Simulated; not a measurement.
# C3H11NSi: a spread of methods and bases, part 2 of 2

Gaussian basis; the settings change from run to run.

## (7) B2GP-PLYP/x2c-TZVPPall

Options: multiplicity 3, the search for lower states set to light.

File in.yaml:

```yaml
crystal:
  periodic: [false, false, false]
  atoms:
    - {symbol: C, position_ang: [0.767651, 1.669657, -1.415663]}
    - {symbol: Si, position_ang: [0.745648, -0.133870, -0.937481]}
    - {symbol: N, position_ang: [-0.395838, -0.423013, 0.320709]}
    - {symbol: C, position_ang: [-0.914298, -1.749523, 0.546929]}
    - {symbol: C, position_ang: [-0.445636, 0.410573, 1.495960]}
    - {symbol: H, position_ang: [1.157404, 2.300284, -0.613236]}
    - {symbol: H, position_ang: [1.418983, 1.807614, -2.283144]}
    - {symbol: H, position_ang: [-0.232479, 2.021242, -1.678201]}
    - {symbol: H, position_ang: [2.149771, -0.528743, -0.587185]}
    - {symbol: H, position_ang: [0.325304, -0.992136, -2.079417]}
    - {symbol: H, position_ang: [-1.955920, -1.701394, 0.889404]}
    - {symbol: H, position_ang: [-0.894665, -2.329346, -0.378392]}
    - {symbol: H, position_ang: [-0.343755, -2.305903, 1.306897]}
    - {symbol: H, position_ang: [-0.094509, 1.419758, 1.271590]}
    - {symbol: H, position_ang: [-1.476390, 0.495510, 1.862753]}
    - {symbol: H, position_ang: [0.165931, 0.016691, 2.322878]}
basis:
  gaussian: {orbitals: x2c-TZVPPall}
magnetization: {spin_polarized: true, initial_magnetization: 2}
hamiltonian: {xc: {name: B2GP-PLYP}}
scf: {lower_state_search: light}
```

On the command line:

```sh
dft run in.yaml --threads 2 --pin off --events-out ev --progress --plain --max-ram 20480MiB --backend cuda --devices 0, --max-vram 18GiB
```

What it wrote, shortened:

```text
Functional definition: B2GP-PLYP
  name "B2GP-PLYP"
  cite "Karton, Tarnopolsky, Lamère, Schatz & Martin, J. Phys. Chem. A 112, 12868 (2008) doi:10.1021/jp801805p"
  cite "Becke, Phys. Rev. A 38, 3098 (1988) doi:10.1103/PhysRevA.38.3098"
  cite "Lee, Yang & Parr, Phys. Rev. B 37, 785 (1988) doi:10.1103/PhysRevB.37.785"
[...]
1833 factors; integrals over basis functions are off by at most 1.1e-3 eV
[...]
a density is far from that of the atoms, so the factors are made again for it
1876 factors; integrals over basis functions are off by at most 1.0e-3 eV
[...]
mean field -12653.75852683 eV, -465.0170488353 hartree, gradient 2.4e-6 eV, S^2 2.010666; 7 other end points of the search recorded, 0 dependent functions left out
9 core orbitals not correlated: weight in the atoms' cores, before any rotation towards them, 1.000 or more for the frozen orbitals, at most 0.000 for the correlated occupied ones
reference -12653.75868631 eV, -465.0170546960 hartree; 17, 15 occupied and 294, 296 virtual orbitals, 1876 factors
second order -27.07377371 eV of doubles, -0.00000000 eV of singles
Total energy: -12663.50524484 eV, -465.3752341158 hartree
Relativity: scalar
```

Run time: 13 s. Hardware: 1 × H100 (card shared with other runs) with 2 threads of AMD EPYC 7R13, shared host; peak host memory 1.5 GiB.

⟨S²⟩ 2.011.

## (8) B97M-V/STO-3G

Options: charge -1, multiplicity 2, atoms shaken by 0.08 Å, density fitting with def2-universal-jkfit, the search for lower states set to full.

File in.yaml:

```yaml
crystal:
  periodic: [false, false, false]
  atoms:
    - {symbol: C, position_ang: [0.755551, 1.791258, -1.325211]}
    - {symbol: Si, position_ang: [0.761004, -0.080839, -0.914262]}
    - {symbol: N, position_ang: [-0.367717, -0.291048, 0.303931]}
    - {symbol: C, position_ang: [-0.913513, -1.772484, 0.412895]}
    - {symbol: C, position_ang: [-0.505235, 0.423598, 1.492350]}
    - {symbol: H, position_ang: [1.135779, 2.273440, -0.518873]}
    - {symbol: H, position_ang: [1.415957, 1.875397, -2.250020]}
    - {symbol: H, position_ang: [-0.344940, 1.990928, -1.630086]}
    - {symbol: H, position_ang: [2.172324, -0.526039, -0.621381]}
    - {symbol: H, position_ang: [0.214828, -0.967057, -2.167161]}
    - {symbol: H, position_ang: [-1.989184, -1.707263, 0.989524]}
    - {symbol: H, position_ang: [-0.757855, -2.446200, -0.193106]}
    - {symbol: H, position_ang: [-0.368038, -2.315684, 1.294530]}
    - {symbol: H, position_ang: [-0.048873, 1.316636, 1.245944]}
    - {symbol: H, position_ang: [-1.524149, 0.418923, 1.721459]}
    - {symbol: H, position_ang: [0.204648, -0.129011, 2.355189]}
basis:
  gaussian: {orbitals: STO-3G, fitting: {mean_field: def2-universal-jkfit}}
total_charge: -1
magnetization: {spin_polarized: true, initial_magnetization: 1}
hamiltonian: {xc: {name: B97M-V}}
scf: {lower_state_search: full}
output: {forces: true}
```

On the command line:

```sh
dft run in.yaml --threads 2 --pin off --events-out ev --progress --plain --max-ram 20480MiB --backend cpu
```

What it wrote, shortened:

```text
Functional definition: B97M-V
  name "B97M-V"
  cite "Mardirossian & Head-Gordon, J. Chem. Phys. 142, 074111 (2015) doi:10.1063/1.4907719"
  cite "Becke, J. Chem. Phys. 107, 8554 (1997) doi:10.1063/1.475007"
  cite "Vydrov & Van Voorhis, J. Chem. Phys. 133, 244103 (2010) doi:10.1063/1.3521275"
  # Of w^i u^j: cxij and so on, Table III.
[...]
  gx(w, u) = cx00 + cx01*u + cx02*u^2 + (cx10 + cx11*u)*w
  gss(w, u) = css00 + css02*u^2 + css10*w + (css32*w^3 + css42*w^4)*u^2
  gos(w, u) = cos00 + cos01*u + cos03*u^3 + cos10*w + cos32*w^3*u^2
[...]
      + integral(e_c_pw_mod_opposite_spin*gos(b97_w_opposite, b97_u_opposite)) + vv10(b, c)
628 factors; integrals over basis functions are off by at most 7.5e-3 eV
[...]
mean field -12495.69294182 eV, -459.2082457270 hartree, gradient 2.8e-5 eV, S^2 0.751762; 6 other end points of the search recorded, 0 dependent functions left out
[...]
Atom 6 at     1.415957     1.875397    -2.250020 Å, force    -1.010930     0.677095     1.494495 eV/Å
Atom 7 at    -0.344940     1.990928    -1.630086 Å, force     2.493046     0.393216     0.987288 eV/Å
Atom 8 at     2.172324    -0.526039    -0.621381 Å, force     1.887050    -0.507072     0.101375 eV/Å
Atom 9 at     0.214828    -0.967057    -2.167161 Å, force     0.465345     0.181115    -0.000460 eV/Å
Atom 10 at    -1.989184    -1.707263     0.989524 Å, force     2.260411    -0.386263    -2.780917 eV/Å
Atom 11 at    -0.757855    -2.446200    -0.193106 Å, force     0.280738    -8.007995    -9.199007 eV/Å
Atom 12 at    -0.368038    -2.315684     1.294530 Å, force    -0.045192     1.478022    -0.612884 eV/Å
Atom 13 at    -0.048873     1.316636     1.245944 Å, force     0.601711     3.392945     0.307199 eV/Å
Atom 14 at    -1.524149     0.418923     1.721459 Å, force    -2.559863     0.548263     1.410748 eV/Å
Atom 15 at     0.204648    -0.129011     2.355189 Å, force    -1.561056     0.907547    -0.847501 eV/Å
Dipole moment:    -0.034449     0.278579     0.088160 e Å
```

Wall time 16 s (2 threads of AMD EPYC 7R13, shared host).

Largest force 14.467 eV/Å, ⟨S²⟩ 0.752.

## (9) wB97X/aug-cc-pVTZ

File in.yaml:

```yaml
crystal:
  periodic: [false, false, false]
  atoms:
    - {symbol: C, position_ang: [0.767651, 1.669657, -1.415663]}
    - {symbol: Si, position_ang: [0.745648, -0.133870, -0.937481]}
    - {symbol: N, position_ang: [-0.395838, -0.423013, 0.320709]}
    - {symbol: C, position_ang: [-0.914298, -1.749523, 0.546929]}
    - {symbol: C, position_ang: [-0.445636, 0.410573, 1.495960]}
    - {symbol: H, position_ang: [1.157404, 2.300284, -0.613236]}
    - {symbol: H, position_ang: [1.418983, 1.807614, -2.283144]}
    - {symbol: H, position_ang: [-0.232479, 2.021242, -1.678201]}
    - {symbol: H, position_ang: [2.149771, -0.528743, -0.587185]}
    - {symbol: H, position_ang: [0.325304, -0.992136, -2.079417]}
    - {symbol: H, position_ang: [-1.955920, -1.701394, 0.889404]}
    - {symbol: H, position_ang: [-0.894665, -2.329346, -0.378392]}
    - {symbol: H, position_ang: [-0.343755, -2.305903, 1.306897]}
    - {symbol: H, position_ang: [-0.094509, 1.419758, 1.271590]}
    - {symbol: H, position_ang: [-1.476390, 0.495510, 1.862753]}
    - {symbol: H, position_ang: [0.165931, 0.016691, 2.322878]}
basis:
  gaussian: {orbitals: aug-cc-pVTZ}
hamiltonian: {xc: {name: wB97X}}
output: {forces: true}
```

On the command line:

```sh
dft run in.yaml --threads 2 --pin off --events-out ev --progress --plain --max-ram 20480MiB --backend cuda --devices 0, --max-vram 18GiB
```

What it wrote, shortened:

```text
Functional definition: wB97X
  name "wB97X"
  cite "Chai & Head-Gordon, J. Chem. Phys. 128, 084106 (2008) doi:10.1063/1.2834918"
  cite "Becke, J. Chem. Phys. 107, 8554 (1997) doi:10.1063/1.475007"
[...]
  # The coefficients of nought are those of the uniform gas.
[...]
      + exact_x_lr(omega)
[...]
      + integral(e_c_pw_opposite_spin*poly(b97_u_opposite, 1, cos1, cos2, cos3, cos4))
1837 factors; their error is unknown
772 factors; integrals over basis functions are off by at most 1.7e-5 eV
[...]
mean field -12659.44762582 eV, -465.2261193671 hartree, gradient 7.3e-5 eV, S^2 0.000000; 0 other end points of the search recorded, 0 dependent functions left out
[...]
reference -12659.44755923 eV, -465.2261169198 hartree; 25, 25 occupied and 462, 462 virtual orbitals, 1837 factors
Total energy: -12659.44755923 eV, -465.2261169198 hartree
[...]
Atom 6 at     1.418983     1.807614    -2.283144 Å, force    -0.047191     0.005563     0.056162 eV/Å
Atom 7 at    -0.232479     2.021242    -1.678201 Å, force     0.064897    -0.017028     0.018241 eV/Å
Atom 8 at     2.149771    -0.528743    -0.587185 Å, force    -0.024362    -0.003319     0.006177 eV/Å
Atom 9 at     0.325304    -0.992136    -2.079417 Å, force     0.022147     0.004271     0.009173 eV/Å
Atom 10 at    -1.955920    -1.701394     0.889404 Å, force     0.067847    -0.004287    -0.023081 eV/Å
Atom 11 at    -0.894665    -2.329346    -0.378392 Å, force    -0.011237     0.018492     0.050080 eV/Å
Atom 12 at    -0.343755    -2.305903     1.306897 Å, force    -0.026015     0.044256    -0.043114 eV/Å
Atom 13 at    -0.094509     1.419758     1.271590 Å, force    -0.016410    -0.033810     0.015006 eV/Å
Atom 14 at    -1.476390     0.495510     1.862753 Å, force     0.066405    -0.004492    -0.022959 eV/Å
Atom 15 at     0.165931     0.016691     2.322878 Å, force    -0.032549     0.013229    -0.056536 eV/Å
Dipole moment:    -0.074532     0.085512     0.120673 e Å
```

Run time: 6 s. Hardware: 1 × H100 (card shared with other runs) with 2 threads of AMD EPYC 7R13, shared host; peak host memory 1.2 GiB.

Largest force 0.223 eV/Å, dipole 0.80 D.

## (10) RPBE/aug-cc-pVTZ

Options: a grid of angular degree 11, D3(BJ) dispersion.

in.yaml, as its differences from that of step 9:

```diff
@@ -20,4 +20,3 @@
 basis:
-  gaussian: {orbitals: aug-cc-pVTZ}
-hamiltonian: {xc: {name: wB97X}}
-output: {forces: true}
+  gaussian: {orbitals: aug-cc-pVTZ, final_grid: {core_spheres: 5, valence_spheres: 4, degree: 11}}
+hamiltonian: {xc: {name: RPBE}, dispersion: d3bj}
```

Launched as before.

What it wrote:

```text
Functional definition: RPBE
  name "RPBE"
  cite "Hammer, Hansen & Nørskov, Phys. Rev. B 59, 7413 (1999) doi:10.1103/PhysRevB.59.7413"
  cite "Perdew, Burke & Ernzerhof, Phys. Rev. Lett. 77, 3865 (1996) doi:10.1103/PhysRevLett.77.3865"
  parameter kappa = 0.804
  parameter beta = 0.06672455060314922
  exchange = rpbe_x(kappa = kappa, mu = beta*pi^2/3)
  correlation = pbe_c(beta = beta)
1834 factors; their error is unknown
mean field evaluation 1: about -12638.0555 eV, gradient 9.8e1 eV
mean field evaluation 2: about -12538.9170 eV, gradient 2.0e2 eV
mean field evaluation 4: about -12659.6316 eV, gradient 1.5e1 eV
mean field evaluation 8: about -12660.0942 eV, gradient 1.3e-1 eV
mean field -12660.05269879 eV, -465.2483553884 hartree, gradient 9.3e-6 eV, S^2 0.000000; 0 other end points of the search recorded, 0 dependent functions left out
reference -12660.05281562 eV, -465.2483596819 hartree; 25, 25 occupied and 462, 462 virtual orbitals, 1834 factors
Total energy: -12661.74843896 eV, -465.3106726905 hartree
```

Run time: 2.5 s. Hardware: 1 × H100 (card shared with other runs) with 2 threads of AMD EPYC 7R13, shared host; peak host memory 1.1 GiB.

## (11) The runs in one table

```csv
level,charge,multiplicity,geometry,functions,energy (eV),time
r2SCAN0/aug-cc-pVTZ,0,1,relaxed,487,-12656.713,17 s
LC-wPBE/cc-pVDZ,0,1,relaxed,129,-12653.257,4 s
wB97M-V/def2-mTZVP,0,1,relaxed,131,-12656.517,8 s
RPA/x2c-TZVPPall,0,1,relaxed,320,-12639.450,2.6 s
revPBE0/cc-pVTZ-DK,0,1,relaxed,308,-12676.459,2.3 s
B2GP-PLYP/x2c-TZVPPall,0,3,relaxed,320,-12663.505,13 s
B97M-V/STO-3G,-1,2,shaken,40,-12495.693,16 s
wB97X/aug-cc-pVTZ,0,1,relaxed,487,-12659.448,6 s
RPBE/aug-cc-pVTZ,0,1,relaxed,487,-12661.748,2.5 s
```

## (12) Outcome

This closing draws on all 2 parts.

```
                                         quantity                      value
                                             runs                          9
                                         quickest  revPBE0/cc-pVTZ-DK, 2.3 s
                                          slowest  r2SCAN0/aug-cc-pVTZ, 17 s
spread of total energies, same state and geometry                    37.0 eV
                  dipole, same state and geometry             0.78 to 0.84 D
```

**Reading.** r2SCAN0/aug-cc-pVTZ took 7 times as long as revPBE0/cc-pVTZ-DK. The jobs differ in tasks and options as well as level. The totals spread over 37 eV; they can't be compared across methods or bases. Some of these runs are scalar-relativistic and others not, which shifts the totals of all-electron atoms past neon by eV; core potentials, where a basis has them, take the core out of the total altogether. At the PBE0-D4/def2-TZVP geometry and in the same state, runs without warnings or point charges leave forces up to 0.55 eV/Å (LC-wPBE/cc-pVDZ). At that geometry and state the dipole changes by 7 % between the lowest and highest value.
